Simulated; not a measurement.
# AlIn2N3: properties at the relaxed cell

The task, for AlIn2N3: compute bands, density of states and charges, locate the band edges and the effective masses, compare with the cell as listed and compute the optical spectrum.

Program: an electronic-structure code. Level of theory: DFT PBE, scalar-relativistic, plane waves, PAW. These are calculated values, not measurements.

2 further runs of the same task are left out: 2 set aside as unsound or not needed.

### 1 The system as given

Symmetry: Cmc2_1, No. 36, orthorhombic system. The conventional cell has a = 10.291 Å, b = 5.923 Å, c = 5.500 Å, α = 90.00°, β = 90.00°, γ = 90.00°. Al (site symmetry m) is surrounded by 4 N at 1.91 to 1.92 Å. In (site symmetry 1) has 4 N at 2.18 to 2.19 Å as nearest neighbours. N (site symmetry 1) is surrounded by 1 Al at 1.91 Å and 3 In at 2.18 to 2.19 Å. N (site symmetry m) has 2 Al at 1.91 to 1.92 Å and 2 In at 2.19 Å as nearest neighbours.

As a file:

```
Al In N
1.0
     5.14533   -2.96138    0.00000
     5.14533    2.96138    0.00000
     0.00000    0.00000    5.50021
Al In N
2 4 6
Direct
  0.34114 0.65886 0.98922
  0.65886 0.34114 0.48922
  0.98838 0.33541 0.98725
  0.66459 0.01162 0.98725
  0.01162 0.66459 0.48725
  0.33541 0.98838 0.48725
  0.96921 0.33293 0.38539
  0.66707 0.03079 0.38539
  0.03079 0.66707 0.88539
  0.33293 0.96921 0.88539
  0.36829 0.63171 0.33750
  0.63171 0.36829 0.83750
```

It goes back to an entry of the Materials Project, which need not be the stable form.

This cell was relaxed beforehand with the same method: volume 13.97 Å³/atom, gap on the mesh 0.88 eV.

### 2 Bands, states and charges

The input, input.yaml:

```yaml
crystal:
  lattice:
    - [5.1453312758, -2.96138427, 0.0]
    - [5.1453312758, 2.96138427, 0.0]
    - [0.0, 0.0, 5.5002130714]
  atoms:
    - { symbol: Al, position: [0.3411420365, 0.6588579635, 0.9892213409] }
    - { symbol: Al, position: [0.6588579635, 0.3411420365, 0.4892213409] }
    - { symbol: In, position: [0.9883762923, 0.3354135962, 0.9872496679] }
    - { symbol: In, position: [0.6645864038, 0.0116237077, 0.9872496679] }
    - { symbol: In, position: [0.0116237077, 0.6645864038, 0.4872496679] }
    - { symbol: In, position: [0.3354135962, 0.9883762923, 0.4872496679] }
    - { symbol: "N", position: [0.9692138028, 0.3329317556, 0.3853874212] }
    - { symbol: "N", position: [0.6670682444, 0.0307861972, 0.3853874212] }
    - { symbol: "N", position: [0.0307861972, 0.6670682444, 0.8853874212] }
    - { symbol: "N", position: [0.3329317556, 0.9692138028, 0.8853874212] }
    - { symbol: "N", position: [0.3682931191, 0.6317068809, 0.3375044809] }
    - { symbol: "N", position: [0.6317068809, 0.3682931191, 0.8375044809] }
basis:
  ecutwfc: 420
kpoints:
  mp_grid: { grid: [6, 6, 6] }
  band_path:
    path:
      - [[0.0, 0.0, 0.0], [0.5, 0.5, 0.0], [0.33281383, 0.66718617, 0.0]]
      - [[-0.33281383, 0.33281383, 0.0], [0.0, 0.0, 0.0], [0.0, 0.0, 0.5], [-0.33281383, 0.33281383, 0.5]]
      - [[0.33281383, 0.66718617, 0.5], [0.5, 0.5, 0.5], [0.5, 0.5, 0.0]]
      - [[0.0, 0.0, 0.0], [0.0, 0.5, 0.0], [0.0, 0.5, 0.5], [0.0, 0.0, 0.5], [0.5, 0.5, 0.5]]
    npoints: 10
hamiltonian:
  xc: pbe
scf:
  occupations: { method: gaussian, width: 0.02 }
  n_extra_bands: 30
output:
  forces: true
  stress: true
  eigenvalues: true
  populations: true
  dos: { projected: true, de: 0.02, nscf_kmesh: { grid: [9, 9, 9] } }
  bader: false
  write_density: true
  write_potential: true
  elf: true
  volumetric_format: npy
```

On the command line:

```sh
$ dft run input.yaml --threads 2 --pin off --max-ram 5120MiB --backend cpu --events-out ev --progress --plain --runs-dir out
```

What it wrote:

```text
Warning: RAYON_NUM_THREADS=2 ignored (pool sized by the plan → 2); use --threads N
scf.n_extra_bands = 30 over 44 filled bands (N_el = 88.0): the run solves 74 bands
Engine: dft, x86_64-unknown-linux-gnu
Pseudopotentials: kind: paw
Pseudopotential: Al, paw, valence charge 3, recommended cutoff 420 eV (normal), Al.paw
Pseudopotential: In, paw, valence charge 13, recommended cutoff 420 eV (normal), In.paw
Pseudopotential: N, paw, valence charge 5, recommended cutoff 420 eV (normal), N.paw
Functional definition: PBE
  parameter kappa = 0.804
  parameter beta = 0.06672455060314922
  exchange = pbe_x(kappa = kappa, mu = beta*pi^2/3)
  correlation = pbe_c(beta = beta)
Crystal: 12 atoms, lattice volume = 167.617 Å³
Basis set: ecut = 420 eV, 3247 PW (Γ), exchange–correlation on 80×80×80 points (8 copies of the dense FFT grid, shifted against one another)
Bands: 74, of which v1, the nominal top of the filled ones, is band 44 counted from 1 (43 counted from 0)
Symmetry: 4 space group operations
Space group: Cmc21 (ITA 36), of the structure as read, at distance tolerance 5.5e-5 Å
k-points: 52 of 216 (time reversal used)
Non-local potential: Al, projectors of the file, l = 0: 2, l = 1: 2, l = 2: 1
Non-local potential: In, projectors of the file, l = 0: 2, l = 1: 2, l = 2: 2, l = 3: 2
Non-local potential: N, projectors of the file, l = 0: 2, l = 1: 2, l = 2: 1
PAW form: soft (Blöchl's): semilocal exchange-correlation on the pseudo side does not see the compensation charge
PAW one-centre angular grid: Al, 110 points (default); XC on 64 Gauss nodes
PAW one-centre angular grid: In, 590 points (default); XC on 64 Gauss nodes
PAW one-centre angular grid: N, 110 points (default); XC on 64 Gauss nodes
Initial density: superposition of atomic densities (neutral atoms: chi_scale 0, normalization atom), corrected by the library's trained network
Initial wavefunctions: pseudopotential atomic-orbital guess
Functional: x = pbe(κ = 0.804, μ = 0.2195149727645171), c = pbe(β = 0.06672455060314922)
SCF iter   1: F=—  HF=-25774.805789 eV  |F-HF|=—  |Δ(HF+E_count)|=         —  Δρ=2.01e-3  dr2=8.52e-3  ethr=1.77e-3  ⟨swp⟩=5.3  Hψ=16874  notcnv=0  defer=782
preconditioner: auto → Resta (q_TF=auto, 2.450 Å⁻¹)  ε∞=3.2  [insulator: Δε(μ)=0.863 eV  Ē_g=17.949 eV  σ=0.020 eV  W_gap=1.00  n_scr=46 (ndim 8)  ℏωp=26.9 eV  f_vac=0.000  D(μ)=0.00/eV (n_scr^D=0)  ε∞_Penn≈3.2]
SCF iter   2: F=—  HF=-25774.804842 eV  |F-HF|=—  |Δ(HF+E_count)|=   9.47e-4  Δρ=1.09e-3  dr2=2.50e-3  ethr=9.68e-6  ⟨swp⟩=2.0  Hψ=5983  notcnv=0  defer=1150
SCF iter   3: F=—  HF=-25774.804668 eV  |F-HF|=—  |Δ(HF+E_count)|=   1.74e-4  Δρ=1.78e-4  dr2=3.44e-5  ethr=2.85e-6  ⟨swp⟩=2.0  Hψ=3651  notcnv=0  defer=1150
SCF iter   4: F=—  HF=-25774.804655 eV  |F-HF|=—  |Δ(HF+E_count)|=   1.29e-5  Δρ=4.95e-5  dr2=3.29e-6  ethr=3.91e-8  ⟨swp⟩=2.7  Hψ=4931  notcnv=0  defer=1150
SCF iter   5: F=—  HF=-25774.804656 eV  |F-HF|=—  |Δ(HF+E_count)|=   8.06e-7  Δρ=1.15e-5  dr2=2.26e-7  ethr=3.73e-9  ⟨swp⟩=3.0  Hψ=5285  notcnv=0  defer=1150
SCF iter   6: F=-25774.804656 eV  HF=-25774.804656 eV  |F-HF|=1.30e-8  |Δ(HF+E_count)|=   5.24e-8  Δρ=2.96e-6  dr2=1.38e-8  ethr=1.14e-10  ⟨swp⟩=15.7  Hψ=28924  notcnv=0
SCF 1 converged in 6 iterations: F = -25774.804656 eV  dr2 = 1.38e-8
NSCF: frozen V_eff on 114 k-points
NSCF: frozen V_eff on 125 k-points
SCF converged after 6 iterations
Free energy (F): -25774.804656 eV
Harris-Foulkes:  -25774.804656 eV  (|F-HF|=1.30e-8)
Internal energy: -25774.804656 eV  (E = F + TS)
E sigma→0 (E₀):  -25774.804656 eV
Fermi energy:    9.032541 eV
--- Per-component energies (eV) ---
  E_band       = -1.982332
  E_kinetic    = 1806.254638
  E_local      = -5813.805564  (includes V_loc(G=0)·N_el)
  E_nonlocal   = 1769.875073
  E_hartree    = 2250.305259
  E_xc         = -1299.179827
  E_vxc        = -911.666633  (∫ρ·V_xc dr)
  E_paw        = -18329.862245  (= ΣΔE_a)
  E_vpaw       = -1353.254753  (= ΣTr[D̂ρ^β])
  E_aug_tail   = 0.000655  (compensation charges beyond the density's cutoff)
  E_ewald      = -6158.392645
  E_smearing   = -0.000000  (= −TS)
  E_closure    = 0.000000  (closes the sum)
  Σ components = -25774.804656   (vs F -25774.804656, Δ=0.00e0)
--- Forces (eV/Å), atoms counted from 1 ---
  atom   1  Al    -0.00000000    -0.00075201    -0.00095722
  atom   2  Al     0.00000000     0.00075201    -0.00095722
  atom   3  In    -0.00042764     0.00002942     0.00150568
  atom   4  In     0.00042764     0.00002942     0.00150568
  atom   5  In     0.00042764    -0.00002942     0.00150568
  atom   6  In    -0.00042764    -0.00002942     0.00150568
  atom   7  N      0.00002758    -0.00002687    -0.00177402
  atom   8  N     -0.00002758    -0.00002687    -0.00177402
  atom   9  N     -0.00002758     0.00002687    -0.00177402
  atom  10  N      0.00002758     0.00002687    -0.00177402
  atom  11  N      0.00000000     0.00060257     0.00147421
  atom  12  N      0.00000000    -0.00060257     0.00147421
  max |Σ_I F_I| component: 3.94e-5 eV/Å
--- Stress (GPa, compression-positive) ---
        0.008713       0.000000       0.000000
        0.000000       0.006498       0.000000
        0.000000       0.000000      -0.006574
  P = ⅓ Tr σ = 0.0029 GPa (0.029 kbar)
--- Band table (eV; the first three rows and the last of 52) ---
  k-point 0: bands = ["-5.8881", "-5.8448", "-5.6617", "-5.6540", "-5.4911", "-5.3246", "-4.5112", "-4.4564", "-4.4113", "-4.3928", "-4.3834", "-4.3184", "-4.3156", "-4.2767", "-4.2736", "-4.2467", "-4.2439", "-4.2107", "-4.1744", "-4.1698", "-4.1007", "-3.0353", "-2.6703", "-2.4507", "-2.3808", "-2.3802", "3.0722", "4.0056", "4.1645", "4.3744", "4.5471", "4.7913", "4.8867", "6.1454", "6.1612", "6.4263", "6.5456", "6.6127", "6.6199", "7.9865", "8.0016", "8.5411", "8.5774", "8.5903", "9.4748", "12.0317", "13.5724", "13.9242", "14.5083", "14.6847", "15.6324", "15.7173", "15.8661", "16.6137", "17.0444", "17.7090", "17.7867", "17.8176", "17.8792", "18.8566", "19.0210", "19.4187", "19.6877", "19.8876", "20.0299", "20.1477", "20.1667", "20.2436", "20.3599", "20.6385", "21.8147", "22.4209", "22.5598", "24.3314"]
  k-point 1: bands = ["-5.8565", "-5.8264", "-5.6428", "-5.6365", "-5.4695", "-5.3312", "-4.4982", "-4.4495", "-4.4061", "-4.3930", "-4.3787", "-4.3143", "-4.3142", "-4.3018", "-4.2665", "-4.2488", "-4.2428", "-4.2248", "-4.1746", "-4.1537", "-4.1193", "-3.1506", "-2.6702", "-2.5384", "-2.3960", "-2.3956", "3.3656", "3.8777", "4.0085", "4.4516", "4.5429", "4.5957", "4.6595", "6.3278", "6.3471", "6.4326", "6.5133", "6.9072", "7.0368", "7.7981", "8.0600", "8.0622", "8.5299", "8.5391", "10.1402", "12.0671", "13.7707", "14.1131", "14.5105", "14.7225", "15.4623", "15.5762", "15.5829", "16.1687", "16.8856", "17.1019", "17.1567", "17.8660", "17.9430", "18.9025", "19.0149", "19.1305", "19.4083", "19.7241", "20.0987", "20.2581", "20.4458", "20.7384", "20.7856", "20.9344", "22.1726", "22.6438", "22.7889", "23.9300"]
  k-point 2: bands = ["-5.7962", "-5.7872", "-5.6033", "-5.6000", "-5.4184", "-5.3482", "-4.4664", "-4.4380", "-4.4144", "-4.4139", "-4.3297", "-4.3059", "-4.3048", "-4.2950", "-4.2897", "-4.2477", "-4.2187", "-4.2181", "-4.1725", "-4.1627", "-4.1427", "-3.5162", "-2.6684", "-2.6309", "-2.4267", "-2.4267", "3.5627", "3.6203", "4.2070", "4.2237", "4.3659", "4.8576", "4.8795", "5.8927", "5.8962", "6.4604", "7.0890", "7.1945", "7.5440", "7.7334", "8.1637", "8.2323", "8.4011", "8.4106", "11.0198", "12.0778", "14.1694", "14.4773", "14.5135", "14.8492", "14.8641", "15.0561", "15.3713", "15.6281", "16.1876", "16.2044", "16.6956", "17.2893", "18.1280", "18.6355", "18.7861", "19.0721", "19.1946", "19.5027", "20.5382", "20.5917", "21.0664", "21.4379", "21.4447", "21.5320", "22.4278", "22.5903", "22.7823", "23.2950"]
  k-point 51: bands = ["-5.8127", "-5.8127", "-5.4636", "-5.4636", "-5.3797", "-5.3797", "-4.4455", "-4.4455", "-4.3766", "-4.3766", "-4.3530", "-4.3530", "-4.2973", "-4.2973", "-4.2257", "-4.2257", "-4.1974", "-4.1974", "-4.1416", "-4.1416", "-3.4240", "-3.4240", "-3.2923", "-3.2923", "-2.7597", "-2.7597", "3.3616", "3.3616", "4.3569", "4.3569", "4.8025", "4.8025", "6.7410", "6.7410", "6.8377", "6.8377", "7.0594", "7.0594", "7.3941", "7.3941", "7.5948", "7.5948", "7.8813", "7.8813", "12.5930", "12.5930", "13.0490", "13.0490", "13.5738", "13.5738", "14.9337", "14.9337", "15.4701", "15.4701", "16.9526", "16.9526", "17.5092", "17.5092", "17.8358", "17.8358", "18.7107", "18.7107", "19.4330", "19.4330", "19.7304", "19.7304", "19.8111", "19.8111", "22.1813", "22.1813", "22.9404", "22.9404", "22.9801", "22.9801"]
--- Löwdin populations: 12 sites ---
  site symbol       q [e]
     0     Al      1.9636
     1     Al      1.9636
     2     In     12.1014
     3     In     12.1014
     4     In     12.1014
     5     In     12.1014
     6      N      5.8843
     7      N      5.8843
     8      N      5.8843
     9      N      5.8843
    10      N      5.9212
    11      N      5.9212
  spilling = 0.003265 (of n_electrons = 88.000000)
```

Run time: 92 s. Hardware: 2 threads of Intel Xeon 6975P-C (Granite Rapids), shared host; peak memory 1.2 GiB.

By site:

| atom | Löwdin electrons |
| --- | --- |
| Al1 | 1.96 |
| Al2 | 1.96 |
| In3 | 12.10 |
| In4 | 12.10 |
| In5 | 12.10 |
| In6 | 12.10 |
| N7 | 5.88 |
| N8 | 5.88 |
| N9 | 5.88 |
| N10 | 5.88 |
| N11 | 5.92 |
| N12 | 5.92 |

The Löwdin counts miss 0.29 of the 88 electrons, which the atomic orbitals do not span, so they are no charges.

From bands.tsv, the levels nearest the gap at the path's corners, in eV from the valence-band top:

```
point  band 41  band 42  band 43  band 44  band 45  band 46  band 47  band 48
    Γ    -0.59    -0.05    -0.01     0.00     0.88     3.44     4.98     5.33
    Y    -0.76    -0.72    -0.48    -0.37     3.53     3.62     4.22     5.24
   F0    -0.79    -0.71    -0.49    -0.14     3.65     3.71     4.02     5.02
   Δ0    -0.79    -0.71    -0.49    -0.14     3.65     3.71     4.02     5.02
    Γ    -0.59    -0.05    -0.01     0.00     0.88     3.44     4.98     5.33
    Z    -0.32    -0.32    -0.23    -0.23     3.15     3.15     5.86     5.86
   B0    -1.01    -1.01    -0.71    -0.71     4.01     4.01     4.17     4.17
   G0    -1.01    -1.01    -0.71    -0.71     4.01     4.01     4.17     4.17
    T    -1.00    -1.00    -0.71    -0.71     4.00     4.00     4.46     4.46
    Y    -0.76    -0.72    -0.48    -0.37     3.53     3.62     4.22     5.24
    Γ    -0.59    -0.05    -0.01     0.00     0.88     3.44     4.98     5.33
    S    -0.73    -0.64    -0.60    -0.41     3.53     3.59     4.65     4.83
    R    -0.96    -0.96    -0.88    -0.88     3.92     3.92     4.45     4.45
    Z    -0.32    -0.32    -0.23    -0.23     3.15     3.15     5.86     5.86
    T    -1.00    -1.00    -0.71    -0.71     4.00     4.00     4.46     4.46
```

Highest filled and lowest empty level along the path:

```
distance (1/Å)  highest filled (eV)  lowest empty (eV)
          0.00                 0.00               0.88
          0.24                -0.12               1.82
          0.49                -0.37               3.01
          0.68                -0.35               3.54
          0.82                -0.23               3.59
          0.97                -0.14               3.65
          1.18                -0.28               3.00
          1.46                -0.07               1.66
          1.73                -0.01               0.98
          1.96                -0.11               2.00
          2.19                -0.23               2.97
          2.45                -0.36               3.45
          2.74                -0.72               3.95
          2.95                -0.71               4.01
          3.09                -0.67               4.03
          3.23                -0.70               4.01
          3.42                -0.41               3.80
          3.65                -0.29               3.69
          3.87                -0.37               3.53
          4.06                -0.07               1.52
          4.30                -0.33               2.72
          4.54                -0.42               3.53
          4.77                -0.42               3.46
          5.00                -0.76               3.76
          5.24                -0.66               3.91
          5.49                -0.33               3.39
          5.73                -0.26               3.19
          5.98                -0.48               3.73
          6.22                -0.69               4.03
```

States per cell in windows of 1 eV, from dos.tsv and pdos.tsv (zero at the valence-band top):

| from | to | total | Al 3p | In 5s | In 5p | N 2s | N 2p |
| --- | --- | --- | --- | --- | --- | --- | --- |
| -5 | -4 | 6.74 | 0.28 | 1.48 | 0.51 | 0.31 | 3.76 |
| -4 | -3 | 4.01 | 0.24 | 0.30 | 0.51 | 0.24 | 2.49 |
| -3 | -2 | 5.77 | 0.41 | 0.23 | 0.71 | 0.15 | 4.06 |
| -2 | -1 | 9.25 | 0.42 | 0.16 | 0.96 | 0.10 | 7.34 |
| -1 | 0 | 8.24 | 0.10 | 0.06 | 0.66 | 0.04 | 7.13 |
| 0 | 1 | 0.00 | 0.00 | 0.00 | 0.00 | 0.00 | 0.00 |
| 1 | 2 | 0.12 | 0.00 | 0.03 | 0.01 | 0.03 | 0.04 |
| 2 | 3 | 0.57 | 0.02 | 0.12 | 0.09 | 0.13 | 0.20 |
| 3 | 4 | 2.39 | 0.15 | 0.54 | 0.50 | 0.47 | 0.64 |
| 4 | 5 | 4.13 | 0.30 | 0.98 | 1.02 | 0.63 | 0.96 |
| 5 | 6 | 4.65 | 0.43 | 0.66 | 1.63 | 0.47 | 0.95 |

A further 54 or so states lie below the table's range.

The maps below are laid out on this run's own conventional cell (a, b, c = 10.291, 5.923, 5.500 Å).

Density in a lattice plane of the grid's cell (edges 10.29 and 5.50 Å, at 0.159 of the third edge), which holds Al and In and N.

Values in e/Å³, 6 rows by 12 columns:
```
 0.17  0.27  1.03  0.23  0.34  0.25  0.12  0.25  0.34  0.23  1.03  0.27
 0.08  0.08  0.08  0.08  0.14  0.09  0.06  0.09  0.14  0.08  0.08  0.08
 0.12  0.50  1.15  0.28  0.50  0.29  0.48  0.29  0.50  0.28  1.15  0.50
 0.11  0.87  2.92  0.31  0.16  0.62  3.53  0.62  0.16  0.31  2.92  0.87
 0.05  0.23  0.65  0.16  0.06  0.20  0.67  0.20  0.06  0.16  0.65  0.23
 0.13  1.27 11.66  0.70  0.25  0.23  0.06  0.23  0.25  0.70 11.66  1.27
```
Columns run along the first of these edges and rows up along the second, over one cell in 12 and 6 even steps from the bottom left corner. Atoms in the plane (fractional): Al at (0.50, 0.99), In at (0.16, 0.99), In at (0.84, 0.99), N at (0.15, 0.39), N at (0.85, 0.39).

ELF in the same plane.

Ten even steps from '0' (0.00) to '9' (0.89):
```
322102147761016774120122
431222145541114554122213
210000112210001221000001
112332112111111121123321
158988322236763222388985
169538512268686221583596
148888511378487311588884
013443200159995100234431
012212211123432111221221
212000235640004653200021
```
Columns run along the first of these edges and rows up along the second, over one cell in 24 and 10 even steps from the bottom left corner. Atoms in the plane (fractional): Al at (0.50, 0.99), In at (0.16, 0.99), In at (0.84, 0.99), N at (0.15, 0.39), N at (0.85, 0.39).

Both are smooth fields of the valence electrons: close to the nuclei they are not physical.

Outside the cores ELF peaks at 0.90 on the N–Al line, 0.8 Å from N; 0.83 in the shell around N, 0.6 Å from N.

### 3 Changed: ecutwfc 700 eV, n_extra_bands 8

Changes to input.yaml since step 2:

```diff
@@ -19,12 +19,5 @@
 basis:
-  ecutwfc: 420
+  ecutwfc: "700 eV"
 kpoints:
   mp_grid: { grid: [6, 6, 6] }
-  band_path:
-    path:
-      - [[0.0, 0.0, 0.0], [0.5, 0.5, 0.0], [0.33281383, 0.66718617, 0.0]]
-      - [[-0.33281383, 0.33281383, 0.0], [0.0, 0.0, 0.0], [0.0, 0.0, 0.5], [-0.33281383, 0.33281383, 0.5]]
-      - [[0.33281383, 0.66718617, 0.5], [0.5, 0.5, 0.5], [0.5, 0.5, 0.0]]
-      - [[0.0, 0.0, 0.0], [0.0, 0.5, 0.0], [0.0, 0.5, 0.5], [0.0, 0.0, 0.5], [0.5, 0.5, 0.5]]
-    npoints: 10
 hamiltonian:
@@ -33,13 +26,6 @@
   occupations: { method: gaussian, width: 0.02 }
-  n_extra_bands: 30
+  n_extra_bands: 8
 output:
   forces: true
+  eigenvalues: true
   stress: true
-  eigenvalues: true
-  populations: true
-  dos: { projected: true, de: 0.02, nscf_kmesh: { grid: [9, 9, 9] } }
-  bader: false
-  write_density: true
-  write_potential: true
-  elf: true
-  volumetric_format: npy
```

On the command line:

```sh
$ dft run input.yaml --threads 2 --pin off --max-ram 5120MiB --backend cpu --events-out ev --progress --plain --runs-dir out
```

What it wrote (excerpt; [...] marks lines left out):

```text
Warning: RAYON_NUM_THREADS=2 ignored (pool sized by the plan → 2); use --threads N
scf.n_extra_bands = 8 over 44 filled bands (N_el = 88.0): the run solves 52 bands
[...]
Pseudopotentials: kind: paw
Pseudopotential: Al, paw, valence charge 3, recommended cutoff 420 eV (normal), Al.paw
Pseudopotential: In, paw, valence charge 13, recommended cutoff 420 eV (normal), In.paw
Pseudopotential: N, paw, valence charge 5, recommended cutoff 420 eV (normal), N.paw
[...]
  atom   5  In     0.00021599     0.00010714     0.00177432
  atom   6  In    -0.00021599     0.00010714     0.00177432
  atom   7  N      0.00035362    -0.00025077    -0.00213303
  atom   8  N     -0.00035362    -0.00025077    -0.00213303
[...]
--- Stress (GPa, compression-positive) ---
       -0.010701       0.000000       0.000000
        0.000000      -0.012552       0.000000
        0.000000       0.000000      -0.024642
  P = ⅓ Tr σ = -0.0160 GPa (-0.160 kbar)
--- Band table (eV; the first three rows and the last of 52) ---
[...]
```

Run time: 27 s. Hardware: 2 threads of Intel Xeon 6975P-C (Granite Rapids), shared host; peak memory 1 GiB.

| run | ending | energy change | pressure (GPa) | gap (eV) | force (eV/Å) | cycles | time |
| --- | --- | --- | --- | --- | --- | --- | --- |
| step 2 | converged | 0 | 0.0 | 0.88 | 0.00 | 6 | 92 s |
| variant | converged | -3.6 meV/atom | 0.0 | 0.89 | 0.00 | 6 | 27 s |

Changing the cutoff and band count moves the energy by -3.6 meV/atom. More plane waves (700 against 420 eV) lower the energy, so the reference carries about that much basis error.

(Continued in part 2 of 3.)
